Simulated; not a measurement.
# TiO2: H on a O site

Aim: put H on a O site into a supercell of TiO2, relax it, and see where its spin, its levels and any extra charge sit.

Program: an electronic-structure code. Level of theory: DFT PBE, scalar-relativistic, plane waves, PAW. These are calculated values, not measurements.

### 1 The system as given

Symmetry: Imma, No. 74, orthorhombic system. The conventional cell has a = 5.946 Å, b = 6.575 Å, c = 6.575 Å, α = 90.00°, β = 90.00°, γ = 90.00°. Around Ti (site symmetry mm2) lie 6 O at 1.94 to 2.00 Å. Ti (site symmetry 2/m) is surrounded by 6 O at 1.96 to 2.00 Å. O (site symmetry m) is surrounded by 3 Ti at 1.94 to 2.00 Å. Around O (site symmetry m) lie 3 Ti at 1.96 to 2.00 Å.

As a file:

```xyz
48
Lattice="0.0000 0.0000 6.5748 5.9463 -6.5747 0.0000 5.9463 6.5747 0.0000" Properties=species:S:1:pos:R:3 pbc="T T T"
Ti    5.9463   -1.6437    4.9624
Ti    8.9195    1.6437    1.6750
Ti    2.9732    1.6437    1.6750
Ti    5.9463    4.9311    4.9624
Ti    5.9463   -4.9311    1.6124
Ti    8.9195   -1.6437    4.8998
Ti    2.9732   -1.6437    4.8998
Ti    5.9463    1.6437    1.6124
Ti    1.4866    1.6437    4.9311
Ti    4.4597    4.9311    1.6437
Ti    4.4597   -1.6437    1.6437
Ti    7.4329    1.6437    4.9311
Ti    1.4866   -1.6437    1.6437
Ti    4.4597    1.6437    4.9311
Ti    4.4597   -4.9311    4.9311
Ti    7.4329   -1.6437    1.6437
O     7.4320   -4.9311    0.3611
O    10.4052   -1.6437    3.6485
O     4.4589   -1.6437    3.6485
O     7.4320    1.6437    0.3611
O     2.9732    2.9264    4.9336
O     5.9463    6.2138    1.6462
O     5.9463   -0.3610    1.6462
O     8.9195    2.9264    4.9336
O     4.4606   -4.9311    0.3611
O     7.4338   -1.6437    3.6485
O     1.4875   -1.6437    3.6485
O     4.4606    1.6437    0.3611
O     2.9732    0.3610    4.9336
O     5.9463    3.6483    1.6462
O     5.9463   -2.9264    1.6462
O     8.9195    0.3610    4.9336
O     2.9732   -0.3610    1.6412
O     5.9463    2.9264    4.9286
O     5.9463   -3.6483    4.9286
O     8.9195   -0.3610    1.6412
O     2.9732   -2.9264    1.6412
O     5.9463    0.3610    4.9286
O     5.9463   -6.2138    4.9286
O     8.9195   -2.9264    1.6412
O     7.4320   -1.6437    6.2137
O    10.4052    1.6437    2.9263
O     4.4589    1.6437    2.9263
O     7.4320    4.9311    6.2137
O     4.4606   -1.6437    6.2137
O     7.4338    1.6437    2.9263
O     1.4875    1.6437    2.9263
O     4.4606    4.9310    6.2137
```

The runs take a perfect supercell of 48 atoms; the defect goes to fractional position (0.055, 1.000, 0.250).

### 2 The perfect supercell

Contents of input.yaml:

```yaml
crystal:
  lattice:
    - [0.0, 0.0, 6.574804]
    - [5.94632, -6.574738, 0.0]
    - [5.94632, 6.574738, 0.0]
  atoms:
    - { symbol: Ti, position: [0.754755, 0.625, 0.375] }
    - { symbol: Ti, position: [0.254755, 0.625, 0.875] }
    - { symbol: Ti, position: [0.254755, 0.125, 0.375] }
    - { symbol: Ti, position: [0.754755, 0.125, 0.875] }
    - { symbol: Ti, position: [0.245245, 0.875, 0.125] }
    - { symbol: Ti, position: [0.745245, 0.875, 0.625] }
    - { symbol: Ti, position: [0.745245, 0.375, 0.125] }
    - { symbol: Ti, position: [0.245245, 0.375, 0.625] }
    - { symbol: Ti, position: [0.75, 0.0, 0.25] }
    - { symbol: Ti, position: [0.25, 0.0, 0.75] }
    - { symbol: Ti, position: [0.25, 0.5, 0.25] }
    - { symbol: Ti, position: [0.75, 0.5, 0.75] }
    - { symbol: Ti, position: [0.25, 0.25, 0.0] }
    - { symbol: Ti, position: [0.75, 0.25, 0.5] }
    - { symbol: Ti, position: [0.75, 0.75, 0.0] }
    - { symbol: Ti, position: [0.25, 0.75, 0.5] }
    - { symbol: O, position: [0.054918, 0.999926, 0.249926] }
    - { symbol: O, position: [0.554918, 0.999926, 0.749926] }
    - { symbol: O, position: [0.554918, 0.499926, 0.249926] }
    - { symbol: O, position: [0.054918, 0.499926, 0.749926] }
    - { symbol: O, position: [0.750384, 0.02745, 0.47255] }
    - { symbol: O, position: [0.250384, 0.02745, 0.97255] }
    - { symbol: O, position: [0.250384, 0.52745, 0.47255] }
    - { symbol: O, position: [0.750384, 0.52745, 0.97255] }
    - { symbol: O, position: [0.054919, 0.750074, 7.4e-05] }
    - { symbol: O, position: [0.554919, 0.750074, 0.500074] }
    - { symbol: O, position: [0.55492, 0.250074, 7.4e-05] }
    - { symbol: O, position: [0.05492, 0.250074, 0.500074] }
    - { symbol: O, position: [0.750383, 0.22255, 0.27745] }
    - { symbol: O, position: [0.250383, 0.22255, 0.77745] }
    - { symbol: O, position: [0.250382, 0.72255, 0.27745] }
    - { symbol: O, position: [0.750382, 0.72255, 0.77745] }
    - { symbol: O, position: [0.249617, 0.27745, 0.22255] }
    - { symbol: O, position: [0.749617, 0.27745, 0.72255] }
    - { symbol: O, position: [0.749618, 0.77745, 0.22255] }
    - { symbol: O, position: [0.249618, 0.77745, 0.72255] }
    - { symbol: O, position: [0.249616, 0.47255, 0.02745] }
    - { symbol: O, position: [0.749616, 0.47255, 0.52745] }
    - { symbol: O, position: [0.749616, 0.97255, 0.02745] }
    - { symbol: O, position: [0.249616, 0.97255, 0.52745] }
    - { symbol: O, position: [0.94508, 0.749926, 0.499926] }
    - { symbol: O, position: [0.44508, 0.749926, 0.999926] }
    - { symbol: O, position: [0.445081, 0.249926, 0.499926] }
    - { symbol: O, position: [0.945081, 0.249926, 0.999926] }
    - { symbol: O, position: [0.945081, 0.500074, 0.250074] }
    - { symbol: O, position: [0.445081, 0.500074, 0.750074] }
    - { symbol: O, position: [0.445082, 7.5e-05, 0.250074] }
    - { symbol: O, position: [0.945082, 7.5e-05, 0.750074] }
basis:
  ecutwfc: 420
  fft_grid_basis: typed
kpoints:
  mp_grid: { grid: [2, 2, 2] }
hamiltonian:
  xc: pbe
  pseudopotentials: { kind: paw }
scf:
  occupations: { method: gaussian, width: 0.05 }
output:
  forces: true
  stress: false
  eigenvalues: true
  bader: false
  write_density: true
  volumetric_format: npy
```

Command:

```sh
$ dft run input.yaml --threads 4 --pin off --max-ram 10240MiB --backend cpu --events-out ev --progress --plain --runs-dir out
```

What it wrote, shortened:

```text
Warning: the atoms were moved onto the symmetric positions of the space group found under crystal.symmetry.tolerance 1.0e-5 (fractional; no operation is sought that the atoms, as they stand in a round, miss by more than twice it, and no atom is moved by as much as it), and the run uses [...]
Warning: RAYON_NUM_THREADS=4 ignored (pool sized by the plan → 4); use --threads N
[...]
Pseudopotentials: kind: paw
Pseudopotential: Ti, paw, valence charge 12, recommended cutoff 420 eV (normal), Ti.paw
Pseudopotential: O, paw, valence charge 6, recommended cutoff 420 eV (normal), O.paw
Functional definition: PBE
[...]
Crystal: 48 atoms, lattice volume = 514.090 Å³
Basis set: ecut = 420 eV, 10071 PW (Γ), exchange–correlation on 90×120×120 points (8 copies of the dense FFT grid, shifted against one another)
[...]
SCF iter   1: F=—  HF=-58218.279503 eV  |F-HF|=—  |Δ(HF+E_count)|=         —  Δρ=2.01e-3  dr2=1.02e-2  ethr=1.77e-3  ⟨swp⟩=4.5  Hψ=5389  notcnv=0  defer=1
[...]
SCF iter   8: F=-58218.292421 eV  HF=-58218.292421 eV  |F-HF|=2.55e-8  |Δ(HF+E_count)|=   5.67e-7  Δρ=4.15e-6  dr2=8.90e-8  ethr=2.60e-11  ⟨swp⟩=6.5  Hψ=5436  notcnv=0
[...]
SCF converged after 8 iterations
Free energy (F): -58218.292421 eV
[...]
E sigma→0 (E₀):  -58218.292421 eV
Fermi energy:    9.609309 eV
[...]
--- Forces (eV/Å), atoms counted from 1 ---
  atom   1  Ti     0.00000000    -0.00000000    -0.00134513
  atom   2  Ti     0.00000000    -0.00000000    -0.00134513
  atom   3  Ti     0.00000000     0.00000000    -0.00134513
  atom   4  Ti     0.00000000    -0.00000000    -0.00134513
  atom   5  Ti     0.00000000    -0.00000000     0.00134513
  atom   6  Ti     0.00000000    -0.00000000     0.00134513
  atom   7  Ti     0.00000000    -0.00000000     0.00134513
  atom   8  Ti     0.00000000     0.00000000     0.00134513
[...]
--- Band table (eV; the first three rows and the last of 6) ---
[...]
```

Run time: 14 s. Hardware: 4 threads of Arm Neoverse V2, shared host; peak memory 2.7 GiB.

### 3 Relaxing the defect cell


Contents of input.yaml:

```yaml
crystal:
  lattice:
    - [0.0, 0.0, 6.574804]
    - [5.94632, -6.574738, 0.0]
    - [5.94632, 6.574738, 0.0]
  atoms:
    - { symbol: Ti, position: [0.754755, 0.625, 0.375] }
    - { symbol: Ti, position: [0.254755, 0.625, 0.875] }
    - { symbol: Ti, position: [0.2495768641, 0.1279038091, 0.3757814846], spin: 0.5 }
    - { symbol: Ti, position: [0.754755, 0.125, 0.875] }
    - { symbol: Ti, position: [0.2418238313, 0.8775518487, 0.1271356616], spin: 0.5 }
    - { symbol: Ti, position: [0.745245, 0.875, 0.625] }
    - { symbol: Ti, position: [0.745245, 0.375, 0.125] }
    - { symbol: Ti, position: [0.245245, 0.375, 0.625] }
    - { symbol: Ti, position: [0.7527125681, -0.0055604497, 0.2459192336], spin: 0.5 }
    - { symbol: Ti, position: [0.25, 0.0, 0.75] }
    - { symbol: Ti, position: [0.25, 0.5, 0.25] }
    - { symbol: Ti, position: [0.75, 0.5, 0.75] }
    - { symbol: Ti, position: [0.25, 0.25, 0.0] }
    - { symbol: Ti, position: [0.75, 0.25, 0.5] }
    - { symbol: Ti, position: [0.75, 0.75, 0.0] }
    - { symbol: Ti, position: [0.25, 0.75, 0.5] }
    - { symbol: H, position: [0.0518602163, 1.0006387294, 0.2528166641], spin: 0.5 }
    - { symbol: O, position: [0.554918, 0.999926, 0.749926] }
    - { symbol: O, position: [0.554918, 0.499926, 0.249926] }
    - { symbol: O, position: [0.054918, 0.499926, 0.749926] }
    - { symbol: O, position: [0.7516211525, 0.0266859337, 0.468497862] }
    - { symbol: O, position: [0.2547669223, 0.0265904533, 0.9704546248] }
    - { symbol: O, position: [0.250384, 0.52745, 0.47255] }
    - { symbol: O, position: [0.750384, 0.52745, 0.97255] }
    - { symbol: O, position: [0.0651952304, 0.7523156532, 0.0043897576] }
    - { symbol: O, position: [0.554919, 0.750074, 0.500074] }
    - { symbol: O, position: [0.55492, 0.250074, 7.4e-05] }
    - { symbol: O, position: [0.0559500684, 0.2482129841, 0.4994760362] }
    - { symbol: O, position: [0.7478922058, 0.2279286578, 0.2783491096] }
    - { symbol: O, position: [0.250383, 0.22255, 0.77745] }
    - { symbol: O, position: [0.2447421993, 0.7213684236, 0.275379393] }
    - { symbol: O, position: [0.750382, 0.72255, 0.77745] }
    - { symbol: O, position: [0.2515357709, 0.2792640876, 0.2197992293] }
    - { symbol: O, position: [0.749617, 0.27745, 0.72255] }
    - { symbol: O, position: [0.7459187428, 0.778863467, 0.2176108314] }
    - { symbol: O, position: [0.249618, 0.77745, 0.72255] }
    - { symbol: O, position: [0.249616, 0.47255, 0.02745] }
    - { symbol: O, position: [0.749616, 0.47255, 0.52745] }
    - { symbol: O, position: [0.751434777, 0.9737456761, 0.0325197109] }
    - { symbol: O, position: [0.2538186198, 0.9775681333, 0.5311844447] }
    - { symbol: O, position: [0.94508, 0.749926, 0.499926] }
    - { symbol: O, position: [0.44508, 0.749926, 0.999926] }
    - { symbol: O, position: [0.445081, 0.249926, 0.499926] }
    - { symbol: O, position: [0.945081, 0.249926, 0.999926] }
    - { symbol: O, position: [0.945081, 0.500074, 0.250074] }
    - { symbol: O, position: [0.445081, 0.500074, 0.750074] }
    - { symbol: O, position: [0.4466918331, 0.0042001909, 0.2517628036] }
    - { symbol: O, position: [0.945082, 7.5e-05, 0.750074] }
magnetization:
  spin_polarized: true
basis:
  ecutwfc: 420
  fft_grid_basis: typed
kpoints:
  mp_grid: { grid: [2, 2, 2] }
hamiltonian:
  xc: pbe
  pseudopotentials: { kind: paw }
scf:
  occupations: { method: gaussian, width: 0.05 }
output:
  forces: true
  stress: false
  eigenvalues: false
  bader: false
  write_density: false
  volumetric_format: npy
  populations: true
relax:
  adjacent_minimum: "off"
  max_steps: 30
  f_tol: 0.05
```

Command:

```sh
$ dft run input.yaml --threads 4 --pin off --max-ram 10240MiB --backend cpu --events-out ev --progress --plain --runs-dir out
```

What it wrote:

```text
settings of this run that can trade accuracy for cost: output.eigenvalues: false. Do not mix this run's numbers with those of runs without the same settings; the input reference describes each key
Warning: RAYON_NUM_THREADS=4 ignored (pool sized by the plan → 4); use --threads N
Engine: dft, aarch64-unknown-linux-gnu
Pseudopotentials: kind: paw
Pseudopotential: Ti, paw, valence charge 12, recommended cutoff 420 eV (normal), Ti.paw
Pseudopotential: H, paw, valence charge 1, recommended cutoff 420 eV (normal), H.paw
Pseudopotential: O, paw, valence charge 6, recommended cutoff 420 eV (normal), O.paw
Functional definition: PBE
  parameter kappa = 0.804
  parameter beta = 0.06672455060314922
  exchange = pbe_x(kappa = kappa, mu = beta*pi^2/3)
  correlation = pbe_c(beta = beta)
Crystal: 48 atoms, lattice volume = 514.090 Å³
Basis set: ecut = 420 eV, 10071 PW (Γ), exchange–correlation on 90×120×120 points (8 copies of the dense FFT grid, shifted against one another)
Bands: 239, of which v1, the nominal top of the filled ones, is band 190 counted from 1 (189 counted from 0)
Symmetry: 1 space group operations
Space group: P1 (ITA 1), of the structure as read, at distance tolerance 8.0e-5 Å
Magnetic group: BNS 1.1 (UNI 1), of the structure as read, at distance tolerance 8.0e-5 Å
k-points: 8
Non-local potential: Ti, projectors of the file, l = 0: 3, l = 1: 2, l = 2: 3, l = 3: 1
Non-local potential: H, projectors of the file, l = 0: 2, l = 1: 1
Non-local potential: O, projectors of the file, l = 0: 2, l = 1: 2, l = 2: 1
PAW form: soft (Blöchl's): semilocal exchange-correlation on the pseudo side does not see the compensation charge
PAW one-centre angular grid: Ti, 590 points (default); XC on 64 Gauss nodes
PAW one-centre angular grid: H, 110 points (default); XC on 64 Gauss nodes
PAW one-centre angular grid: O, 110 points (default); XC on 64 Gauss nodes
Initial density: superposition of atomic densities (chi_scale 0.1, normalization cell, long waves kept (reshape's long-wave potential 0.30 eV rms))
Starting moments: Σ|m| = 2 μB on 4 of 48 sites
Initial wavefunctions: pseudopotential atomic-orbital guess
Functional: x = pbe(κ = 0.804, μ = 0.2195149727645171), c = pbe(β = 0.06672455060314922)
SCF iter   1: F=—  HF=-57667.056048 eV  |F-HF|=—  |Δ(HF+E_count)|=         —  Δρ=3.27e-2 (↑2.98e-2 ↓3.27e-2)  dr2=2.14e1  dr2_m=1.48e-1  M=1.000 μB ∫|m|=1.349 μB  β_m=0.30  ethr=3.10e-3  ⟨swp⟩=5.2  Hψ=14167  notcnv=0  defer=18
Mixer restart at iter 1: flushing history
preconditioner: auto → Kerker (q_TF=auto, 2.593 Å⁻¹)  [metal: Δε(μ)=0.045 eV  Ē_g=9.516 eV  σ=0.050 eV  W_gap=0.47  n_scr=156 (ndim 8)  ℏωp=25.9 eV  f_vac=0.000  D(μ)=6.84/eV (n_scr^D=34)]
spin=Collinear: Kerker preconditioning applied to the charge; magnetization (m = ρ↑ − ρ↓) channel mixes plain (no charge-response kernel on spin).
SCF iter   2: F=—  HF=-57665.323732 eV  |F-HF|=—  |Δ(HF+E_count)|=    1.73e0  Δρ=2.26e-2 (↑2.01e-2 ↓2.26e-2)  dr2=1.04e1  dr2_m=8.79e-2  M=1.000 μB ∫|m|=1.339 μB  β_m=0.50  ethr=3.10e-3  ⟨swp⟩=2.0  Hψ=4510  notcnv=0  defer=675
SCF iter   3: F=—  HF=-57664.743542 eV  |F-HF|=—  |Δ(HF+E_count)|=   5.80e-1  Δρ=1.11e-2 (↑1.02e-2 ↓1.11e-2)  dr2=3.84e0  dr2_m=1.65e-2  M=1.000 μB ∫|m|=1.291 μB  β_m=0.59  ethr=2.74e-3  ⟨swp⟩=2.0  Hψ=4700  notcnv=0  defer=675
SCF iter   4: F=—  HF=-57664.233163 eV  |F-HF|=—  |Δ(HF+E_count)|=   5.10e-1  Δρ=4.16e-3 (↑4.16e-3 ↓3.64e-3)  dr2=5.89e-1  dr2_m=3.54e-3  M=0.933 μB ∫|m|=1.196 μB  β_m=0.71  ethr=1.01e-3  ⟨swp⟩=2.6  Hψ=6097  notcnv=0  defer=629
SCF iter   5: F=—  HF=-57664.388612 eV  |F-HF|=—  |Δ(HF+E_count)|=   1.55e-1  Δρ=2.67e-3 (↑2.67e-3 ↓2.34e-3)  dr2=1.42e-1  dr2_m=3.47e-3  M=0.831 μB ∫|m|=1.089 μB  β_m=0.79  ethr=1.55e-4  ⟨swp⟩=2.0  Hψ=6790  notcnv=0  defer=629
SCF iter   6: F=—  HF=-57664.419174 eV  |F-HF|=—  |Δ(HF+E_count)|=         —  Δρ=1.71e-3 (↑1.71e-3 ↓1.31e-3)  dr2=6.92e-2  dr2_m=1.39e-3  M=0.799 μB ∫|m|=1.001 μB  β_m=0.79  ethr=3.76e-5  ⟨swp⟩=2.1  Hψ=5870  notcnv=0  defer=629
Mixer restart at iter 6: flushing history
[... 115 lines left out ...]
    - { symbol: O, position: [0.5539031826236017, 0.5004838683894174, 0.2498674279701705] }
    - { symbol: O, position: [0.05384448301092409, 0.5004561595541713, 0.7499005561554458] }
    - { symbol: O, position: [0.753329409513601, 0.026450704534877523, 0.4700441559729456] }
    - { symbol: O, position: [0.2460812325977709, 0.027335200905678203, 0.9748814143368465] }
    - { symbol: O, position: [0.2503068167861307, 0.5275656365179857, 0.4724273288196346] }
    - { symbol: O, position: [0.7508890190183759, 0.5291596924404119, 0.9728002234118326] }
    - { symbol: O, position: [0.05564411141799437, 0.7514568925199923, 0.0009319773821575006] }
    - { symbol: O, position: [0.5537395393202705, 0.750873232342899, 0.500047682557395] }
    - { symbol: O, position: [0.5536659046544204, 0.2503769681230073, 0.00025708000050500557] }
    - { symbol: O, position: [0.05563654654951016, 0.24951694047354392, 0.4989216593365119] }
    - { symbol: O, position: [0.7532462852574, 0.22066381093028287, 0.27590768513276026] }
    - { symbol: O, position: [0.2502256450973535, 0.22295716702430018, 0.7768768474818282] }
    - { symbol: O, position: [0.24610175439712145, 0.7254206765451006, 0.27686806479240883] }
    - { symbol: O, position: [0.7507599501761976, 0.723476762230411, 0.7787800058217129] }
    - { symbol: O, position: [0.24576086630392976, 0.27563728072318816, 0.22312262972519414] }
    - { symbol: O, position: [0.7508625892293017, 0.277618382634942, 0.7211642137595988] }
    - { symbol: O, position: [0.7535334335691735, 0.7808990680587886, 0.22430317759881513] }
    - { symbol: O, position: [0.25011068211917137, 0.7780241584789491, 0.7229698594019882] }
    - { symbol: O, position: [0.25020508788065393, 0.4735412157386302, 0.02751467068441285] }
    - { symbol: O, position: [0.7508960790693034, 0.4718355367648537, 0.5269383292890153] }
    - { symbol: O, position: [0.7536571231397915, 0.9749291165073515, 0.030476279881277046] }
    - { symbol: O, position: [0.2458124287961089, 0.9737533531615664, 0.5252175051487479] }
    - { symbol: O, position: [0.9441208640061868, 0.7490331503823778, 0.5014668829758179] }
    - { symbol: O, position: [0.44853323152935826, 0.7517817299002465, 1.0012344595963598] }
    - { symbol: O, position: [0.4483999230286658, 0.24915555740651057, 0.498608161314314] }
    - { symbol: O, position: [0.94419239111124, 0.2518239930509391, 0.9983502119356589] }
    - { symbol: O, position: [0.9444516418204133, 0.5008045871446863, 0.25008414751653385] }
    - { symbol: O, position: [0.4482655804573008, 0.5004640548518584, 0.7499202982533253] }
    - { symbol: O, position: [0.43628574026710265, 0.0004945778527580408, 0.2500736182341553] }
    - { symbol: O, position: [0.9444436859109112, 0.0006449723349360448, 0.750282487760346] }
--- Löwdin populations: 48 sites ---
  site symbol       q [e]    m [muB]
     0     Ti     10.6256     0.0275
     1     Ti     10.6572     0.2014
     2     Ti     10.6791     0.0586
     3     Ti     10.6256     0.0272
     4     Ti     10.6791     0.0597
     5     Ti     10.6255     0.0273
     6     Ti     10.6253     0.0276
     7     Ti     10.6572     0.1992
     8     Ti     10.6747     0.0236
     9     Ti     10.6264     0.0492
    10     Ti     10.6266     0.0496
    11     Ti     10.6259     0.0694
    12     Ti     10.6296     0.0467
    13     Ti     10.6281     0.0469
    14     Ti     10.6289     0.0471
    15     Ti     10.6297     0.0467
    16      H      1.3808    -0.0011
    17      O      6.6586    -0.0027
    18      O      6.6582    -0.0028
    19      O      6.6272    -0.0118
    20      O      6.6612    -0.0024
    21      O      6.6563    -0.0039
    22      O      6.6580    -0.0059
    23      O      6.6486    -0.0037
    24      O      6.6297    -0.0065
    25      O      6.6572    -0.0027
    26      O      6.6576    -0.0026
    27      O      6.6299    -0.0064
    28      O      6.6622    -0.0025
    29      O      6.6584    -0.0061
    30      O      6.6561    -0.0040
    31      O      6.6495    -0.0037
    32      O      6.6563    -0.0039
    33      O      6.6501    -0.0036
    34      O      6.6595    -0.0024
    35      O      6.6579    -0.0060
    36      O      6.6581    -0.0061
    37      O      6.6511    -0.0036
    38      O      6.6597    -0.0025
    39      O      6.6566    -0.0039
    40      O      6.6499    -0.0027
    41      O      6.6151    -0.0060
    42      O      6.6149    -0.0059
    43      O      6.6503    -0.0028
    44      O      6.6533    -0.0028
    45      O      6.6240    -0.0114
    46      O      6.6459    -0.0025
    47      O      6.6538    -0.0028
  spilling = 0.003297 (of n_electrons = 379.000000)
settings of this run that can trade accuracy for cost: output.eigenvalues: false. Do not mix this run's numbers with those of runs without the same settings; the input reference describes each key
```

Wall time 9.8 min (4 threads of Arm Neoverse V2, shared host); peak memory 3.4 GiB.

| step | energy from step 1 (eV) | largest force component (eV/Å) |
| --- | --- | --- |
| 1 | 0.000 | 2.211 |
| 2 | -0.595 | 0.916 |
| 3 | -0.796 | 0.565 |
| 4 | -0.847 | 0.329 |
| 5 | -0.871 | 0.199 |
| 6 | -0.881 | 0.129 |
| 7 | -0.886 | 0.105 |
| 8 | -0.888 | 0.069 |
| 9 | -0.890 | 0.048 |

[end of part 1 of 4]
